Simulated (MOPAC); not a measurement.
**C6H12S (SMILES CSC1CCCC1): PM7**

Wanted: a structure relaxation of C6H12S. 

The calculation is run with MOPAC 23.2.5.

9 further runs of the same task are left out: 2 that didn't finish, 7 set aside as unsound or not needed.

## 1. Starting point

C6H12S: 19 atoms, total charge 0, spin state singlet. As SMILES, `CSC1CCCC1`. All atoms were displaced at random from a relaxed shape. The run starts from this shape.

Some bond lengths: C1–S2 1.814 Å, S2–C3 1.817 Å, C3–C4 1.550 Å, C4–C5 1.549 Å, C5–C6 1.549 Å, C3–C7 1.523 Å, C6–C7 1.546 Å, C1–H8 1.073 Å, C1–H9 1.070 Å, C1–H10 1.083 Å, C3–H11 1.078 Å, C4–H12 1.077 Å, C4–H13 1.076 Å, C5–H14 1.086 Å, C5–H15 1.072 Å, C6–H16 1.085 Å. Some angles: C1–S2–C3 99.0°, S2–C3–C4 109.7°, S2–C3–C7 113.6°, C4–C3–C7 103.9°, C3–C4–C5 101.7°, C4–C5–C6 103.5°, C5–C6–C7 105.9°, C3–C7–C6 106.6°, S2–C1–H8 106.5°, S2–C1–H9 109.4°.

## 2. A geometry optimisation at PM7

c6h12s.mop

```
pm7 gnorm=0.02 singlet disp gradients charge=0 precise cycles=300 threads=1 aux(precision=6)
C6H12S

C      1.329858    -2.253227    -1.520426
S      1.079509    -0.482059    -1.819517
C      0.536391     0.011775    -0.157396
C      0.396850     1.554511    -0.090961
C     -0.465980     1.738357     1.182367
C     -1.507659     0.595830     1.081953
C     -0.852835    -0.497079     0.205537
H      1.740647    -2.659932    -2.424596
H      2.022224    -2.383948    -0.715502
H      0.378516    -2.726802    -1.310979
H      1.280682    -0.338741     0.538766
H      1.348441     2.050405    -0.001457
H     -0.135284     1.927286    -0.948224
H      0.139603     1.602471     2.073968
H     -0.923884     2.706866     1.206887
H     -2.420128     0.964318     0.626125
H     -1.739365     0.219116     2.074516
H     -1.447460    -0.612966    -0.715695
H     -0.813299    -1.456932     0.710798
```

The run is started by

```console
$ mopac c6h12s.mop
```

Q: Predict the results. Wanted: total energy at the end; dipole moment; HOMO energy; LUMO energy; HOMO–LUMO gap; dispersion energy; heat of formation.

Computed results:

Level: PM7.

```
               quantity           value
total energy at the end    -39.55258 Eh
          dipole moment          1.95 D
            HOMO energy        -8.42 eV
            LUMO energy         0.28 eV
          HOMO–LUMO gap         8.71 eV
      dispersion energy    -6.15 kJ/mol
      heat of formation  -17.1 kcal/mol
```

At the final geometry: Some bond lengths: C1–S2 1.822 Å, S2–C3 1.841 Å, C3–C4 1.535 Å, C4–C5 1.542 Å, C5–C6 1.543 Å, C3–C7 1.535 Å, C6–C7 1.542 Å, C1–H8 1.097 Å, C1–H9 1.094 Å, C1–H10 1.094 Å, C3–H11 1.112 Å, C4–H12 1.102 Å, C4–H13 1.106 Å, C5–H14 1.102 Å, C5–H15 1.101 Å, C6–H16 1.101 Å. Some angles: C1–S2–C3 102.1°, S2–C3–C4 110.0°, S2–C3–C7 113.6°, C4–C3–C7 105.1°, C3–C4–C5 104.8°, C4–C5–C6 106.9°, C5–C6–C7 106.8°, C3–C7–C6 104.9°, S2–C1–H8 108.0°, S2–C1–H9 111.9°. The optimisation took 92 steps and changed the energy by -0.172 eV. The measured heat of formation at 298 K is -15.5 kcal/mol (CRC Handbook of Chemistry and Physics); the method is off by -1.6 kcal/mol.

**Sources of the measured values.**

From CRC Handbook of Chemistry and Physics, for the gas at 298.15 K: heat of formation -15.5 kcal/mol.

Time and hardware: the MOPAC run behind this (19 atoms in its input) took 0.6 s (wall time) on one thread of Arm Neoverse V2. The host was shared, so the time is rough.
